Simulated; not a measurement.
# AgI: stress in a strained cell, part 2 of 2

Aim: deform AgI (zz strain of -1 %) and compute stress, forces and field gradients with LAPW, PAW and all-electron datasets made for the crystal.

DFT PBEsol; a database cell (COD). «Crystal datasets» are all-electron PAW datasets made for this crystal. Earlier steps stand in the parts before.

### Step 5. Datasets made for this crystal

Contents of input.yaml:

```yaml
crystal:
  lattice:
    - [0.0, 3.0335, 3.003165]
    - [3.0335, 0.0, 3.003165]
    - [3.0335, 3.0335, 0.0]
  atoms:
    - { symbol: Ag, position: [0.0, 0.0, 0.0] }
    - { symbol: I, position: [0.5, 0.5, 0.5] }
kpoints:
  mp_grid: { grid: [8, 8, 8] }
scf:
  occupations: { method: fermi_dirac, width: 0.01 }
hamiltonian:
  xc: pbesol
  pseudopotentials: { kind: all_electron, datasets: crystal }
output:
  forces: true
  stress: true
  eigenvalues: true
  efg: { contact_densities: true }
```

Run with:

```
$ dft run input.yaml --threads 1 --pin off --max-ram 3072MiB --backend cpu --events-out ev --progress --plain --runs-dir out
```

Standard output:

```text
hamiltonian.pseudopotentials.datasets: crystal makes datasets for this crystal and solves the spheres of its atoms anew in each pass: cutoff 240.0 eV, the density's 960.0 eV; for an error of 0.50 meV an atom under PBE, 1.0 meV for the cell; an energy difference from a run of another recipe may be off by several times the error for the cell, under r2SCAN by more, where some 0.1 meV an atom stays at smaller errors; Ag in spheres of 1.376 Å, 11 of its electrons in bands, 8 on its site; I in spheres of 1.376 Å, 7 of its electrons in bands, 10 on its site; only band paths and densities of states list, in semicore columns, the levels of the semicore shells that are solved separately: 4s of Ag, 4p of Ag, 4d of I
Ag, I: output.efg is read without spin–orbit coupling, which moves field gradients at and beside such atoms by some per cent and up to a factor of two; PAW files take it under magnetization.noncollinear and magnetization.spin_orbit
Engine: dft
Pseudopotentials: kind: all_electron
Pseudopotential: Ag, paw, valence charge 19, recommended cutoff 240 eV (normal), Koelling and Harmon's equation, gaussian nucleus
Pseudopotential: I, paw, valence charge 17, recommended cutoff 240 eV (normal), Koelling and Harmon's equation, gaussian nucleus
Functional definition: PBEsol
  exchange = pbesol_x
  correlation = pbesol_c
Crystal: 2 atoms, lattice volume = 55.271 Å³
Basis set: ecut = 240 eV, 459 PW (Γ), exchange–correlation on 48×48×48 points (8 copies of the dense FFT grid, shifted against one another)
Bands: 13, of which v1, the nominal top of the filled ones, is band 9 counted from 1 (8 counted from 0)
Symmetry: 16 space group operations
Space group: I4/mmm (ITA 139), of the structure as read, at distance tolerance 3.8e-5 Å
k-points: 59 of 512
Non-local potential: Ag, projectors of the file, l = 0: 1, l = 1: 1, l = 2: 2
Non-local potential: I, projectors of the file, l = 0: 1, l = 1: 1
PAW form: soft (Blöchl's): semilocal exchange-correlation on the pseudo side does not see the compensation charge
PAW one-centre angular grid: Ag, 590 points (default); XC on its mesh's 1875 points in the sphere
PAW one-centre angular grid: I, 110 points (default); XC on its mesh's 1859 points in the sphere
Initial density: superposition of atomic densities (neutral atoms: chi_scale 0, normalization atom)
Initial wavefunctions: pseudopotential atomic-orbital guess
Functional: x = pbesol(κ = 0.804, μ = 0.12345679012345678), c = pbesol(β = 0.046)
iter 1 solved again at ethr=2.89e-3 eV; its pass at ethr=1.00e-1 eV (dr2=5.19e-1 eV) is discarded
SCF iter   1: F=—  HF=-338149.697449 eV  |F-HF|=—  |Δ(HF+E_count)|=         —  Δρ=2.05e-2  dr2=4.03e-1  ethr=2.89e-3  ⟨swp⟩=4.2  Hψ=4670  notcnv=0
preconditioner: auto → none  [insulator: Δε(μ)=0.381 eV  Ē_g=9.280 eV  σ=0.010 eV  W_gap=1.00  n_scr=14 (ndim 8)  ℏωp=21.2 eV  f_vac=0.000  D(μ)=0.00/eV (n_scr^D=0)  ε∞_Penn≈6.2]
SCF iter   2: F=—  HF=-338149.602842 eV  |F-HF|=—  |Δ(HF+E_count)|=   9.46e-2  Δρ=1.06e-2  dr2=5.67e-2  ethr=2.24e-3  ⟨swp⟩=3.1  Hψ=2208  notcnv=0
iter 3 solved again at ethr=2.18e-5 eV; its pass at ethr=3.15e-4 eV (dr2=3.93e-3 eV) is discarded
SCF iter   3: F=—  HF=-338149.576485 eV  |F-HF|=—  |Δ(HF+E_count)|=   2.64e-2  Δρ=2.82e-3  dr2=3.95e-3  ethr=2.18e-5  ⟨swp⟩=2.1  Hψ=3945  notcnv=0  defer=1
SCF iter   4: F=—  HF=-338149.575758 eV  |F-HF|=—  |Δ(HF+E_count)|=   7.26e-4  Δρ=6.54e-4  dr2=1.67e-4  ethr=2.18e-5  ⟨swp⟩=3.0  Hψ=1680  notcnv=0  defer=1
SCF iter   5: F=—  HF=-338149.577394 eV  |F-HF|=—  |Δ(HF+E_count)|=   1.64e-3  Δρ=2.02e-4  dr2=1.90e-5  ethr=9.27e-7  ⟨swp⟩=3.1  Hψ=2099  notcnv=0  defer=2
SCF iter   6: F=—  HF=-338149.577385 eV  |F-HF|=—  |Δ(HF+E_count)|=   9.47e-6  Δρ=5.73e-5  dr2=1.61e-6  ethr=1.05e-7  ⟨swp⟩=2.1  Hψ=1320  notcnv=0  defer=2
SCF iter   7: F=—  HF=-338149.577384 eV  |F-HF|=—  |Δ(HF+E_count)|=   8.47e-7  Δρ=7.81e-6  dr2=5.44e-8  ethr=8.96e-9  ⟨swp⟩=3.0  Hψ=1618  notcnv=0  defer=2
SCF iter   8: F=-338149.577384 eV  HF=-338149.577384 eV  |F-HF|=2.91e-9  |Δ(HF+E_count)|=   3.24e-8  Δρ=1.30e-6  dr2=1.22e-9  ethr=3.02e-10  ⟨swp⟩=3.0  Hψ=1561  notcnv=0  defer=1
SCF 1 converged in 8 iterations: F = -338149.577384 eV  dr2 = 1.22e-9
  Residual-converged pass: ⟨swp⟩=2.9  Hψ=1564  notcnv=0  max |occ|·‖R‖ = 5.2e-6 eV (tolerance 5.3e-6 eV)  dr2=1.21e-9  dr2_onsite=9.51e-9  max |Δocc| = 5.0e-15
SCF converged after 8 iterations
Free energy (F): -338149.577384 eV
Harris-Foulkes:  -338149.577384 eV  (|F-HF|=2.91e-9)
Internal energy: -338149.577384 eV  (E = F + TS)
E sigma→0 (E₀):  -338149.577384 eV
Past the cutoff: the bands carry plane waves up to 1.75 times it, of which those up to 1.5 times it add -0.000324 eV an atom, each by itself; the spheres take 0.000446 eV an atom off the energy for waves past 1.75 times it
By the cutoff:   a pressure is off by up to 0.007 GPa (1.2 times the spheres' own share and the shells' term, over an atom's volume, and 0.004 GPa: a bound that held against runs at twice the plane waves)
Past the cutoffs: a stress includes 0.0018 GPa for waves and charges beyond them, in addition to the slope of what the spheres take
In the spheres:  the bands' charges fall short by 5.2e-7 e at most (sound up to 1e-3), those of shells solved beside the bands by 1.9e-7 e (sound up to 5e-4)
Fermi energy:    11.596841 eV
--- Per-component energies (eV) ---
  The terms above E_closure are by the made datasets' own strengths, without shells solved beside the bands.
--- Forces (eV/Å), atoms counted from 1 ---
  atom   1  Ag     0.00000000     0.00000000     0.00000000
  atom   2  I     -0.00000000     0.00000000     0.00000000
  max |Σ_I F_I| component: 1.26e-29 eV/Å
--- Stress (GPa, compression-positive) ---
       -1.406817       0.000000       0.000000
        0.000000      -1.406817       0.000000
        0.000000       0.000000      -1.100978
  P = ⅓ Tr σ = -1.3049 GPa (-13.049 kbar)
  It holds what live shells' own plane waves past their cutoff add
--- PAW observables at the nuclei: V_zz in 10²¹ V/m², potentials from the cell's mean, atoms counted from 1 ---
  atom   1  Ag V_zz =    -0.429979   η = 0.0000   by run symmetry: allowed
            electrostatic potential = -7474.886373 V   contact ρ = 946944.160830 e/Å³
  atom   2  I  V_zz =    +1.481023   η = 0.0000   by run symmetry: allowed
            electrostatic potential = -8888.549746 V   contact ρ = 1601485.763085 e/Å³
--- Band table (eV; the first three rows and the last of 59) ---
  k-point 0: bands = ["-1.8642", "7.9595", "7.9706", "8.0050", "8.0050", "8.0275", "9.8716", "9.9128", "9.9128", "12.2500", "19.4414"]
  k-point 1: bands = ["-1.7801", "7.7587", "7.7759", "7.8798", "8.0358", "8.0484", "9.1685", "10.1558", "10.1677", "13.1643", "18.2798"]
  k-point 2: bands = ["-1.5622", "7.1686", "7.3921", "7.4158", "8.1210", "8.1283", "8.6270", "10.6780", "10.6959", "14.3421", "17.3267"]
  k-point 58: bands = ["-1.1406", "7.0410", "7.8029", "8.1048", "8.3372", "8.3372", "8.5442", "8.7042", "8.7042", "11.7990", "16.7123"]
```

Wall time 6.3 s (1 thread of Intel Xeon 6975P-C (Granite Rapids), shared host); peak memory 0.54 GiB.

In short: pressure -1.30 GPa; gap on the k mesh 0.42 eV; Vzz Ag1 -0.43 (η = 0.00), I2 1.48 (η = 0.00) (10²¹ V/m²).

### Step 6. Stress and forces compared

Stress (GPa, compression positive):

| method | xx | yy | zz | yz | xz | xy |
| --- | --- | --- | --- | --- | --- | --- |
| LAPW | -1.41 | -1.41 | -1.10 | 0.00 | 0.00 | 0.00 |
| PAW | -1.41 | -1.41 | -1.11 | 0.00 | 0.00 | 0.00 |
| crystal datasets | -1.41 | -1.41 | -1.10 | 0.00 | 0.00 | 0.00 |

| method | pressure (GPa) | gap on the k mesh (eV) | Vzz Ag1 (10²¹ V/m²) | Vzz I2 (10²¹ V/m²) | SCF cycles, all passes |
| --- | --- | --- | --- | --- | --- |
| LAPW | -1.30 | 0.42 | – | – | 7 |
| PAW | -1.31 | 0.42 | -0.43 | 1.47 | 6 |
| crystal datasets | -1.30 | 0.42 | -0.43 | 1.48 | 8 |

### Step 7. Outcome

The summary covers parts 1 to 2.

| quantity | value |
| --- | --- |
| pressure | LAPW -1.30, PAW -1.31, crystal datasets -1.30 GPa |
| largest shear or deviatoric stress (LAPW) | 0.20 GPa |

**Reading.** The largest part of the stress beyond the pressure is 0.20 GPa in size, in the zz component; the atoms are carried along and not relaxed. No run of the undeformed cell stands beside it, so the pressure holds what the given cell had before the change. PAW: stress within 0.01 GPa of LAPW. Crystal datasets: stress within 0.01 GPa of LAPW. Spin-orbit coupling is left out, though the cell holds I; in elements this heavy it can shift bands and gaps by tenths of an eV.

The gaps are Kohn-Sham values of a semilocal functional, not quasiparticle or optical gaps. Such gaps usually fall short of the measured ones; spin-orbit coupling, left out here, narrows gaps with I, so the two errors partly cancel.
